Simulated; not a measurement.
# P: rattled cells

Aim: for P, compute energies and forces of randomly disturbed cells.

Computed with an electronic-structure code (DFT PBEsol, scalar-relativistic, plane waves, PAW, unless a step's input says otherwise).

3 further runs of the same task are left out: 3 set aside as unsound or not needed.

### 1 The starting structure

It takes space group Cmce (No. 64, orthorhombic). Conventional cell: a = 3.317 Å, b = 10.291 Å, c = 4.197 Å, α = 90.00°, β = 90.00°, γ = 90.00°. P (site symmetry m) is surrounded by 3 P at 2.23 to 2.25 Å.

As a file:

```
CELL_PARAMETERS angstrom
1.65871 -5.14536 0.00000
1.65871 5.14536 0.00000
0.00000 0.00000 4.19717
ATOMIC_POSITIONS crystal
P 0.10528 0.89472 0.92713
P 0.60528 0.39472 0.57287
P 0.89472 0.10528 0.07287
P 0.39472 0.60528 0.42713
```

This cell was relaxed beforehand with the same method: volume 17.91 Å³/atom, gap on the mesh none (metal).

### 2 The reference cell

The reference gives a free energy of -2960.1467 eV, pressure -0.01 GPa, largest force 0.003 eV/Å and gap on the mesh none (metal). It was computed beforehand with the settings of the runs below.

### 3 Next: rattled cells

All atoms are moved at random with no net shift, in some cells together with a random strain.

### 4 Point rms move = 0.308 Å

The input, input.yaml:

```yaml
crystal:
  lattice:
    - [1.7598291486, -5.2821050714, 0.0766331657]
    - [1.5112832342, 5.2019813896, -0.0648138628]
    - [0.0149537113, -0.0576906228, 4.1073212756]
  atoms:
    - { symbol: P, position: [0.0341894809, 0.8404706118, 0.9251678235] }
    - { symbol: P, position: [0.6126227, 0.4227667628, 0.4821490902] }
    - { symbol: P, position: [0.9664535429, 0.1308674939, 0.104476371] }
    - { symbol: P, position: [0.3867342762, 0.6058951315, 0.4882067152] }
basis:
  ecutwfc: 420
kpoints:
  mp_grid: { grid: [16, 16, 12] }
hamiltonian:
  xc: pbesol
scf:
  occupations: { method: gaussian, width: 0.15 }
output:
  forces: true
  stress: true
  eigenvalues: true
```

Launch:

```bash
$ dft run input.yaml --threads 2 --pin off --max-ram 5120MiB --backend cpu --events-out ev --progress --plain --runs-dir out
```

What it wrote:

```text
Warning: RAYON_NUM_THREADS=2 ignored (pool sized by the plan → 2); use --threads N
Engine: dft, x86_64-unknown-linux-gnu
Pseudopotentials: kind: paw
Pseudopotential: P, paw, valence charge 5, recommended cutoff 420 eV (normal), P.paw
Functional definition: PBEsol
  exchange = pbesol_x
  correlation = pbesol_c
Crystal: 4 atoms, lattice volume = 70.375 Å³
Basis set: ecut = 420 eV, 1385 PW (Γ), exchange–correlation on 80×80×60 points (8 copies of the dense FFT grid, shifted against one another)
Bands: 14, of which v1, the nominal top of the filled ones, is band 10 counted from 1 (9 counted from 0)
Symmetry: 1 space group operations
Space group: P1 (ITA 1), of the structure as read, at distance tolerance 4.1e-5 Å
k-points: 1540 of 3072 (time reversal used)
Non-local potential: P, projectors of the file, l = 0: 2, l = 1: 2, l = 2: 2
PAW form: soft (Blöchl's): semilocal exchange-correlation on the pseudo side does not see the compensation charge
PAW frozen core: P, regenerated for the run's functional, and the local potential with it (the file was generated under x = pbe(κ = 0.804, μ = 0.2195149727645171), c = pbe(β = 0.06672455060314922))
PAW one-centre angular grid: P, 110 points (default); XC on 64 Gauss nodes
Initial density: superposition of atomic densities (neutral atoms: chi_scale 0, normalization atom), corrected by the library's trained network
Initial wavefunctions: pseudopotential atomic-orbital guess
Functional: x = pbesol(κ = 0.804, μ = 0.12345679012345678), c = pbesol(β = 0.046)
SCF iter   1: F=—  HF=-2958.758519 eV  |F-HF|=—  |Δ(HF+E_count)|=         —  Δρ=5.19e-3  dr2=2.44e-2  ethr=1.77e-3  ⟨swp⟩=7.2  Hψ=159684  notcnv=0
preconditioner: auto → Kerker (q_TF=auto, 2.212 Å⁻¹)  [metal: Δε(μ)=0.001 eV  Ē_g=8.858 eV  σ=0.150 eV  W_gap=0.00  n_scr=12 (ndim 8)  ℏωp=19.8 eV  f_vac=0.000  D(μ)=1.32/eV (n_scr^D=4)]
SCF iter   2: F=—  HF=-2958.754435 eV  |F-HF|=—  |Δ(HF+E_count)|=   4.08e-3  Δρ=3.04e-3  dr2=7.95e-3  ethr=1.22e-4  ⟨swp⟩=1.6  Hψ=36551  notcnv=0
SCF iter   3: F=—  HF=-2958.752947 eV  |F-HF|=—  |Δ(HF+E_count)|=   1.49e-3  Δρ=4.78e-4  dr2=3.77e-4  ethr=3.98e-5  ⟨swp⟩=2.6  Hψ=33427  notcnv=0
SCF iter   4: F=—  HF=-2958.752933 eV  |F-HF|=—  |Δ(HF+E_count)|=   1.38e-5  Δρ=2.22e-4  dr2=8.69e-5  ethr=1.89e-6  ⟨swp⟩=2.4  Hψ=31949  notcnv=0
SCF iter   5: F=—  HF=-2958.752941 eV  |F-HF|=—  |Δ(HF+E_count)|=   8.11e-6  Δρ=5.46e-5  dr2=3.70e-6  ethr=4.34e-7  ⟨swp⟩=2.2  Hψ=33158  notcnv=0
SCF iter   6: F=—  HF=-2958.752942 eV  |F-HF|=—  |Δ(HF+E_count)|=   4.95e-7  Δρ=1.68e-5  dr2=3.75e-7  ethr=1.85e-8  ⟨swp⟩=2.9  Hψ=36650  notcnv=0
SCF iter   7: F=-2958.752942 eV  HF=-2958.752942 eV  |F-HF|=5.98e-9  |Δ(HF+E_count)|=   1.95e-9  Δρ=4.56e-6  dr2=2.13e-8  ethr=5.00e-10  ⟨swp⟩=8.1  Hψ=129276  notcnv=0
SCF 1 converged in 7 iterations: F = -2958.752942 eV  dr2 = 2.13e-8
SCF converged after 7 iterations
Free energy (F): -2958.752942 eV
Harris-Foulkes:  -2958.752942 eV  (|F-HF|=5.98e-9)
Internal energy: -2958.737916 eV  (E = F + TS)
E sigma→0 (E₀):  -2958.745429 eV
Entropy (-TS):   -0.015026 eV (-3.757 meV/atom)
Fermi energy:    8.080202 eV
--- Per-component energies (eV) ---
  E_band       = 32.552073
  E_kinetic    = 284.123267
  E_local      = -267.110605  (includes V_loc(G=0)·N_el)
  E_nonlocal   = 136.780482
  E_hartree    = 76.683276
  E_xc         = -244.875932
  E_vxc        = -243.936619  (∫ρ·V_xc dr)
  E_paw        = -2216.563523  (= ΣΔE_a)
  E_vpaw       = -30.672036  (= ΣTr[D̂ρ^β])
  E_aug_tail   = 0.000014  (compensation charges beyond the density's cutoff)
  E_ewald      = -727.959279
  E_core_change = 0.184384  (= ΣΔE_core)
  E_smearing   = -0.015026  (= −TS)
  E_closure    = -0.000000  (closes the sum)
  Σ components = -2958.752942   (vs F -2958.752942, Δ=0.00e0)
--- Forces (eV/Å), atoms counted from 1 ---
  atom   1  P      0.39840539    -3.59895099    -1.08034237
  atom   2  P     -0.31457494    -0.76624383     1.65094674
  atom   3  P     -0.86087451     3.77532283    -0.31371330
  atom   4  P      0.77704299     0.58987693    -0.25688248
  max |Σ_I F_I| component: 8.59e-6 eV/Å
--- Stress (GPa, compression-positive) ---
        4.005481       0.176892       4.548395
        0.176891      16.588171      -2.116206
        4.548395      -2.116205      -5.087950
  P = ⅓ Tr σ = 5.1686 GPa (51.686 kbar)
--- Band table (eV; the first three rows and the last of 1540) ---
  k-point 0: bands = ["-8.0899", "-3.5741", "-1.6000", "1.1961", "1.8451", "4.4388", "4.5753", "5.1927", "7.1955", "7.5976", "9.3753", "10.5410", "10.7667", "12.2473"]
  k-point 1: bands = ["-8.0399", "-3.6119", "-1.7855", "1.2364", "2.1124", "3.7839", "4.6301", "5.8211", "7.0907", "7.5891", "9.3664", "10.4433", "11.0159", "12.0641"]
  k-point 2: bands = ["-7.8914", "-3.7960", "-2.0857", "1.3005", "2.5487", "3.1740", "4.7586", "6.2501", "7.0364", "7.7354", "9.4389", "10.1857", "11.2028", "11.9610"]
  k-point 1539: bands = ["-6.6287", "-5.4893", "-2.4283", "-0.9207", "4.7656", "5.1474", "5.5810", "6.8564", "7.0647", "7.9428", "9.1428", "10.1314", "10.7881", "11.2104"]
```

Wall time 36 s (2 threads of AMD EPYC 9R45 (Zen 5), shared host); peak memory 1.8 GiB.

### 5 Changed: dispersion d4, mixing.algorithm broyden, mixing.beta 0.1

input.yaml: that of step 4 with these lines changed.

```diff
@@ -16,7 +16,9 @@
   xc: pbesol
+  dispersion: d4
 scf:
   occupations: { method: gaussian, width: 0.15 }
+  mixing: { algorithm: broyden, beta: 0.1 }
 output:
   forces: true
+  eigenvalues: true
   stress: true
-  eigenvalues: true
```

Launch:

```bash
$ dft run input.yaml --threads 2 --pin off --max-ram 5120MiB --backend cpu --events-out ev --progress --plain --runs-dir out
```

What it wrote:

```text
Warning: RAYON_NUM_THREADS=2 ignored (pool sized by the plan → 2); use --threads N
[... 6 set-up lines as earlier in the session ...]
Crystal: 4 atoms, lattice volume = 70.375 Å³
Basis set: ecut = 420 eV, 1385 PW (Γ), exchange–correlation on 80×80×60 points (8 copies of the dense FFT grid, shifted against one another)
Bands: 14, of which v1, the nominal top of the filled ones, is band 10 counted from 1 (9 counted from 0)
[... 2 set-up lines as earlier in the session ...]
k-points: 1540 of 3072 (time reversal used)
[... 7 set-up lines as earlier in the session ...]
SCF iter   1: F=—  HF=-2959.704002 eV  |F-HF|=—  |Δ(HF+E_count)|=         —  Δρ=5.19e-3  dr2=2.44e-2  ethr=1.77e-3  ⟨swp⟩=7.2  Hψ=159676  notcnv=0
preconditioner: auto → Kerker (q_TF=auto, 2.212 Å⁻¹)  [metal: Δε(μ)=0.001 eV  Ē_g=8.858 eV  σ=0.150 eV  W_gap=0.00  n_scr=12 (ndim 8)  ℏωp=19.8 eV  f_vac=0.000  D(μ)=1.32/eV (n_scr^D=4)]
SCF iter   2: F=—  HF=-2959.702637 eV  |F-HF|=—  |Δ(HF+E_count)|=   1.37e-3  Δρ=4.84e-3  dr2=2.11e-2  ethr=1.22e-4  ⟨swp⟩=1.6  Hψ=36312  notcnv=0  κ⁻¹=1.0e0(r=1)
SCF iter   3: F=—  HF=-2959.698781 eV  |F-HF|=—  |Δ(HF+E_count)|=   3.86e-3  Δρ=1.73e-3  dr2=2.50e-3  ethr=1.05e-4  ⟨swp⟩=2.2  Hψ=32945  notcnv=0  κ⁻¹=1.2e-2(r=2)
SCF iter   4: F=—  HF=-2959.698464 eV  |F-HF|=—  |Δ(HF+E_count)|=   3.17e-4  Δρ=9.85e-4  dr2=9.69e-4  ethr=1.25e-5  ⟨swp⟩=2.9  Hψ=35616  notcnv=0  κ⁻¹=5.3e-4(r=3)
SCF iter   5: F=—  HF=-2959.698415 eV  |F-HF|=—  |Δ(HF+E_count)|=   4.90e-5  Δρ=3.65e-4  dr2=1.59e-4  ethr=4.84e-6  ⟨swp⟩=2.9  Hψ=38057  notcnv=0  κ⁻¹=1.5e-5(r=4)
SCF iter   6: F=—  HF=-2959.698419 eV  |F-HF|=—  |Δ(HF+E_count)|=   3.76e-6  Δρ=3.35e-4  dr2=1.31e-4  ethr=7.94e-7  ⟨swp⟩=1.2  Hψ=22100  notcnv=0  κ⁻¹=1.5e-5(r=5)
SCF iter   7: F=—  HF=-2959.698420 eV  |F-HF|=—  |Δ(HF+E_count)|=   9.06e-7  Δρ=1.18e-4  dr2=1.04e-5  ethr=6.57e-7  ⟨swp⟩=2.0  Hψ=33357  notcnv=0  κ⁻¹=4.2e-7(r=6)
SCF iter   8: F=—  HF=-2959.698421 eV  |F-HF|=—  |Δ(HF+E_count)|=   1.02e-6  Δρ=8.62e-5  dr2=7.01e-6  ethr=5.18e-8  ⟨swp⟩=2.7  Hψ=36414  notcnv=0  κ⁻¹=4.0e-7(r=7)
SCF iter   9: F=—  HF=-2959.698421 eV  |F-HF|=—  |Δ(HF+E_count)|=   4.83e-7  Δρ=2.87e-5  dr2=7.98e-7  ethr=3.50e-8  ⟨swp⟩=2.8  Hψ=37572  notcnv=0  κ⁻¹=1.4e-7(r=8)
SCF iter  10: F=—  HF=-2959.698421 eV  |F-HF|=—  |Δ(HF+E_count)|=   1.17e-7  Δρ=2.43e-5  dr2=4.43e-7  ethr=3.99e-9  ⟨swp⟩=1.2  Hψ=22350  notcnv=0  κ⁻¹=1.9e-7(r=8)
SCF iter  11: F=-2959.698421 eV  HF=-2959.698421 eV  |F-HF|=5.54e-10  |Δ(HF+E_count)|=   2.23e-8  Δρ=7.49e-6  dr2=3.94e-8  ethr=5.00e-10  ⟨swp⟩=5.2  Hψ=131624  notcnv=0
SCF 1 converged in 11 iterations: F = -2959.698421 eV  dr2 = 3.94e-8
SCF converged after 11 iterations
Stability not checked: this state was not tested for a lower state beside it, because the mixer in use, unlike msr1, does not test its closes by its own steps (another_mixer; see scf.mixing.algorithm and scf.lower_state_search)
Free energy (F): -2959.698421 eV
Harris-Foulkes:  -2959.698421 eV  (|F-HF|=5.54e-10)
Internal energy: -2959.683395 eV  (E = F + TS)
E sigma→0 (E₀):  -2959.690908 eV
Entropy (-TS):   -0.015026 eV (-3.757 meV/atom)
Fermi energy:    8.080190 eV
--- Per-component energies (eV) ---
  E_band       = 32.551874
  E_kinetic    = 284.123390
  E_local      = -267.110985  (includes V_loc(G=0)·N_el)
  E_nonlocal   = 136.780708
  E_hartree    = 76.683389
  E_xc         = -244.875976
  E_vxc        = -243.936668  (∫ρ·V_xc dr)
  E_paw        = -2216.563561  (= ΣΔE_a)
  E_vpaw       = -30.672153  (= ΣTr[D̂ρ^β])
  E_aug_tail   = 0.000014  (compensation charges beyond the density's cutoff)
  E_ewald      = -727.959279
  E_disp       = -0.945479  (pairwise vdW)
  E_core_change = 0.184384  (= ΣΔE_core)
  E_smearing   = -0.015026  (= −TS)
  E_closure    = 0.000000  (closes the sum)
  Σ components = -2959.698421   (vs F -2959.698421, Δ=0.00e0)
--- Forces (eV/Å), atoms counted from 1 ---
  atom   1  P      0.39719120    -3.60940294    -1.08220227
  atom   2  P     -0.31404150    -0.77557385     1.65173500
  atom   3  P     -0.86016229     3.78385533    -0.31067560
  atom   4  P      0.77700668     0.60111532    -0.25886376
  max |Σ_I F_I| component: 6.63e-6 eV/Å
--- Stress (GPa, compression-positive) ---
        1.958018       0.175456       4.553726
        0.175455      14.501565      -2.118300
        4.553725      -2.118300      -7.127301
  P = ⅓ Tr σ = 3.1108 GPa (31.108 kbar)
--- Band table (eV; the first three rows and the last of 1540) ---
  k-point 0: bands = ["-8.0899", "-3.5741", "-1.6000", "1.1961", "1.8451", "4.4388", "4.5753", "5.1927", "7.1955", "7.5976", "9.3753", "10.5409", "10.7667", "12.2472"]
  k-point 1: bands = ["-8.0399", "-3.6119", "-1.7856", "1.2364", "2.1124", "3.7839", "4.6301", "5.8210", "7.0907", "7.5891", "9.3664", "10.4433", "11.0159", "12.0641"]
  k-point 2: bands = ["-7.8914", "-3.7960", "-2.0858", "1.3004", "2.5487", "3.1740", "4.7586", "6.2501", "7.0364", "7.7354", "9.4389", "10.1857", "11.2028", "11.9609"]
  k-point 1539: bands = ["-6.6287", "-5.4893", "-2.4283", "-0.9207", "4.7656", "5.1474", "5.5810", "6.8563", "7.0646", "7.9427", "9.1428", "10.1314", "10.7881", "11.2104"]
```

Run time: 46 s. Hardware: 2 threads of AMD EPYC 9R45 (Zen 5), shared host; peak memory 1.8 GiB.

| run | ending | energy change | pressure (GPa) | gap (eV) | force (eV/Å) | cycles | time |
| --- | --- | --- | --- | --- | --- | --- | --- |
| step 4 | converged | 0 | 5.2 | 0.00 | 3.88 | 7 | 36 s |
| variant | converged | -236.4 meV/atom (offset of the dispersion model) | 3.1 | 0.00 | 3.89 | 11 | 46 s |

Changing the dispersion term and mixing moves the energy by -236.4 meV/atom, and the pressure goes from 5.2 to 3.1 GPa. The dispersion term adds attraction between atoms and pulls the pressure down. Cost: 11 SCF cycles against 7.

### 6 rms move = 0.230 Å

The input, input.yaml:

```yaml
crystal:
  lattice:
    - [1.6473636896, -5.5240136047, -0.0871615538]
    - [1.6758226485, 5.5331879118, 0.1890103238]
    - [0.1288584546, 0.1126395358, 4.393634125]
  atoms:
    - { symbol: P, position: [0.1472639012, 0.9302355814, 0.9492051262] }
    - { symbol: P, position: [0.5166811826, 0.2886664471, 0.541972891] }
    - { symbol: P, position: [0.9008155309, 0.1092161483, 0.0905160737] }
    - { symbol: P, position: [0.4352393853, 0.6718818232, 0.418305909] }
basis:
  ecutwfc: 420
kpoints:
  mp_grid: { grid: [16, 16, 12] }
hamiltonian:
  xc: pbesol
scf:
  occupations: { method: gaussian, width: 0.15 }
output:
  forces: true
  stress: true
  eigenvalues: true
```

Launch:

```bash
$ dft run input.yaml --threads 2 --pin off --max-ram 5120MiB --backend cpu --events-out ev --progress --plain --runs-dir out
```

What it wrote:

```text
[... 28 lines left out ...]
SCF 1 converged in 7 iterations: F = -2958.454408 eV  dr2 = 2.84e-8
SCF converged after 7 iterations
Free energy (F): -2958.454408 eV
Harris-Foulkes:  -2958.454408 eV  (|F-HF|=1.01e-8)
Internal energy: -2958.440530 eV  (E = F + TS)
E sigma→0 (E₀):  -2958.447469 eV
Entropy (-TS):   -0.013878 eV (-3.470 meV/atom)
Fermi energy:    6.421405 eV
--- Per-component energies (eV) ---
  E_band       = 9.253678
  E_kinetic    = 272.468041
  E_local      = -256.348394  (includes V_loc(G=0)·N_el)
  E_nonlocal   = 135.999067
  E_hartree    = 62.355657
  E_xc         = -239.628256
  E_vxc        = -237.123903  (∫ρ·V_xc dr)
  E_paw        = -2216.262756  (= ΣΔE_a)
  E_vpaw       = -30.453580  (= ΣTr[D̂ρ^β])
  E_aug_tail   = 0.000014  (compensation charges beyond the density's cutoff)
  E_ewald      = -717.208287
  E_core_change = 0.184384  (= ΣΔE_core)
  E_smearing   = -0.013878  (= −TS)
  E_closure    = -0.000000  (closes the sum)
  Σ components = -2958.454408   (vs F -2958.454408, Δ=0.00e0)
--- Forces (eV/Å), atoms counted from 1 ---
  atom   1  P     -0.95816395     0.61369599     0.13990516
  atom   2  P      1.15166550     0.99885290     0.30964569
  atom   3  P      2.25278230    -0.55815841    -1.63218744
  atom   4  P     -2.44627494    -1.05439258     1.18260941
  max |Σ_I F_I| component: 2.72e-5 eV/Å
--- Stress (GPa, compression-positive) ---
       -0.873356      -2.553937      -9.398910
       -2.553937     -10.696712      -2.790860
       -9.398909      -2.790860      -3.130731
  P = ⅓ Tr σ = -4.9003 GPa (-49.003 kbar)
--- Band table (eV; the first three rows and the last of 1540) ---
  k-point 0: bands = ["-8.1871", "-5.9211", "-1.5403", "0.2463", "1.5548", "1.8801", "2.9835", "4.1375", "5.5835", "6.3761", "6.9124", "7.6145", "7.7697", "11.7414"]
  k-point 1: bands = ["-8.1529", "-5.9254", "-1.6920", "0.2259", "1.2349", "2.1607", "3.2524", "4.2302", "5.3287", "6.2874", "7.2358", "7.6793", "7.7760", "11.6343"]
  k-point 2: bands = ["-8.0530", "-5.9469", "-2.0291", "0.0722", "0.8455", "2.7726", "3.6160", "4.3996", "4.9575", "6.3202", "7.5144", "7.7831", "8.0421", "11.3660"]
  k-point 1539: bands = ["-7.3284", "-6.2198", "-3.3790", "-2.0359", "3.5924", "3.9100", "4.3715", "5.1671", "5.7018", "6.5298", "7.0704", "8.0031", "8.1008", "8.6440"]
```

Wall time 40 s (2 threads of AMD EPYC 9R45 (Zen 5), shared host); peak memory 2 GiB.

### 7 rms move = 0.209 Å

The input, input.yaml:

```yaml
crystal:
  lattice:
    - [1.6587070759, -5.1453559977, 0.0]
    - [1.6587070759, 5.1453559977, 0.0]
    - [0.0, 0.0, 4.1971725448]
  atoms:
    - { symbol: P, position: [0.1291925329, 0.8955621617, 0.8886815719] }
    - { symbol: P, position: [0.5709678881, 0.3812731609, 0.5337327574] }
    - { symbol: P, position: [0.9200017768, 0.1206024519, 0.0859194701] }
    - { symbol: P, position: [0.3798378022, 0.6025622255, 0.4916662005] }
basis:
  ecutwfc: 420
kpoints:
  mp_grid: { grid: [16, 16, 12] }
hamiltonian:
  xc: pbesol
scf:
  occupations: { method: gaussian, width: 0.15 }
output:
  forces: true
  stress: true
  eigenvalues: true
```

Launch:

```bash
$ dft run input.yaml --threads 2 --pin off --max-ram 5120MiB --backend cpu --events-out ev --progress --plain --runs-dir out
```

What it wrote:

```text
Warning: RAYON_NUM_THREADS=2 ignored (pool sized by the plan → 2); use --threads N
[... 6 set-up lines as earlier in the session ...]
Crystal: 4 atoms, lattice volume = 71.643 Å³
Basis set: ecut = 420 eV, 1403 PW (Γ), exchange–correlation on 80×80×60 points (8 copies of the dense FFT grid, shifted against one another)
Bands: 14, of which v1, the nominal top of the filled ones, is band 10 counted from 1 (9 counted from 0)
[... 1 set-up line as earlier in the session ...]
Space group: P1 (ITA 1), of the structure as read, at distance tolerance 4.2e-5 Å
k-points: 1540 of 3072 (time reversal used)
[... 7 set-up lines as earlier in the session ...]
SCF iter   1: F=—  HF=-2959.581594 eV  |F-HF|=—  |Δ(HF+E_count)|=         —  Δρ=4.36e-3  dr2=1.50e-2  ethr=1.77e-3  ⟨swp⟩=7.3  Hψ=154204  notcnv=0
preconditioner: auto → Kerker (q_TF=auto, 2.206 Å⁻¹)  [metal: Δε(μ)=0.002 eV  Ē_g=8.708 eV  σ=0.150 eV  W_gap=0.01  n_scr=12 (ndim 8)  ℏωp=19.6 eV  f_vac=0.000  D(μ)=0.87/eV (n_scr^D=2)]
SCF iter   2: F=—  HF=-2959.579409 eV  |F-HF|=—  |Δ(HF+E_count)|=   2.18e-3  Δρ=2.48e-3  dr2=4.58e-3  ethr=7.48e-5  ⟨swp⟩=2.3  Hψ=45726  notcnv=0
SCF iter   3: F=—  HF=-2959.578608 eV  |F-HF|=—  |Δ(HF+E_count)|=   8.01e-4  Δρ=3.59e-4  dr2=1.39e-4  ethr=2.29e-5  ⟨swp⟩=2.9  Hψ=37002  notcnv=0
SCF iter   4: F=—  HF=-2959.578601 eV  |F-HF|=—  |Δ(HF+E_count)|=   6.94e-6  Δρ=1.35e-4  dr2=2.31e-5  ethr=6.97e-7  ⟨swp⟩=2.7  Hψ=33215  notcnv=0
SCF iter   5: F=—  HF=-2959.578602 eV  |F-HF|=—  |Δ(HF+E_count)|=   1.30e-6  Δρ=2.49e-5  dr2=7.59e-7  ethr=1.16e-7  ⟨swp⟩=2.5  Hψ=34000  notcnv=0
SCF iter   6: F=-2959.578602 eV  HF=-2959.578602 eV  |F-HF|=2.68e-8  |Δ(HF+E_count)|=   4.30e-8  Δρ=6.97e-6  dr2=5.72e-8  ethr=5.00e-10  ⟨swp⟩=9.3  Hψ=138844  notcnv=0
SCF 1 converged in 6 iterations: F = -2959.578602 eV  dr2 = 5.72e-8
SCF converged after 6 iterations
Free energy (F): -2959.578602 eV
Harris-Foulkes:  -2959.578602 eV  (|F-HF|=2.68e-8)
Internal energy: -2959.568868 eV  (E = F + TS)
E sigma→0 (E₀):  -2959.573735 eV
Entropy (-TS):   -0.009734 eV (-2.434 meV/atom)
Fermi energy:    7.995838 eV
--- Per-component energies (eV) ---
  E_band       = 32.506522
  E_kinetic    = 278.514988
  E_local      = -223.437560  (includes V_loc(G=0)·N_el)
  E_nonlocal   = 136.054712
  E_hartree    = 56.649347
  E_xc         = -242.917697
  E_vxc        = -241.436995  (∫ρ·V_xc dr)
  E_paw        = -2216.327911  (= ΣΔE_a)
  E_vpaw       = -30.487825  (= ΣTr[D̂ρ^β])
  E_aug_tail   = 0.000013  (compensation charges beyond the density's cutoff)
  E_ewald      = -748.289145
  E_core_change = 0.184384  (= ΣΔE_core)
  E_smearing   = -0.009734  (= −TS)
  E_closure    = 0.000000  (closes the sum)
  Σ components = -2959.578602   (vs F -2959.578602, Δ=0.00e0)
--- Forces (eV/Å), atoms counted from 1 ---
  atom   1  P     -0.97850236     0.15423093     0.87545669
  atom   2  P      1.11434628    -0.84817925     0.40390304
  atom   3  P     -0.53335064     0.02298884     0.80228015
  atom   4  P      0.39750662     0.67095118    -2.08165881
  max |Σ_I F_I| component: 1.89e-5 eV/Å
--- Stress (GPa, compression-positive) ---
       -0.276763      -0.064387      -1.916905
       -0.064388       2.701478      -6.424423
       -1.916905      -6.424424      -7.110247
  P = ⅓ Tr σ = -1.5618 GPa (-15.618 kbar)
--- Band table (eV; the first three rows and the last of 1540) ---
  k-point 0: bands = ["-7.6014", "-3.9313", "-0.9298", "1.0430", "2.4724", "4.1014", "4.5129", "5.4154", "6.3664", "6.8582", "9.2627", "9.7258", "10.6585", "11.8483"]
  k-point 1: bands = ["-7.5574", "-3.9629", "-1.0697", "1.0328", "2.6647", "3.7257", "4.5842", "5.8787", "6.3733", "6.6172", "9.3125", "9.9773", "10.6291", "11.6534"]
  k-point 2: bands = ["-7.4273", "-4.0818", "-1.3414", "1.0209", "2.5921", "3.7647", "4.6924", "5.9976", "6.4470", "6.7274", "9.4250", "10.4254", "10.5855", "11.2692"]
  k-point 1539: bands = ["-6.2941", "-5.1363", "-2.1917", "-1.2772", "4.9098", "5.2819", "6.1771", "6.4867", "7.0514", "7.3609", "9.1914", "9.7212", "10.1774", "10.6852"]
```

Run time: 35 s. Hardware: 2 threads of AMD EPYC 9R45 (Zen 5), shared host; peak memory 1.9 GiB.

(Continued in part 2 of 2.)
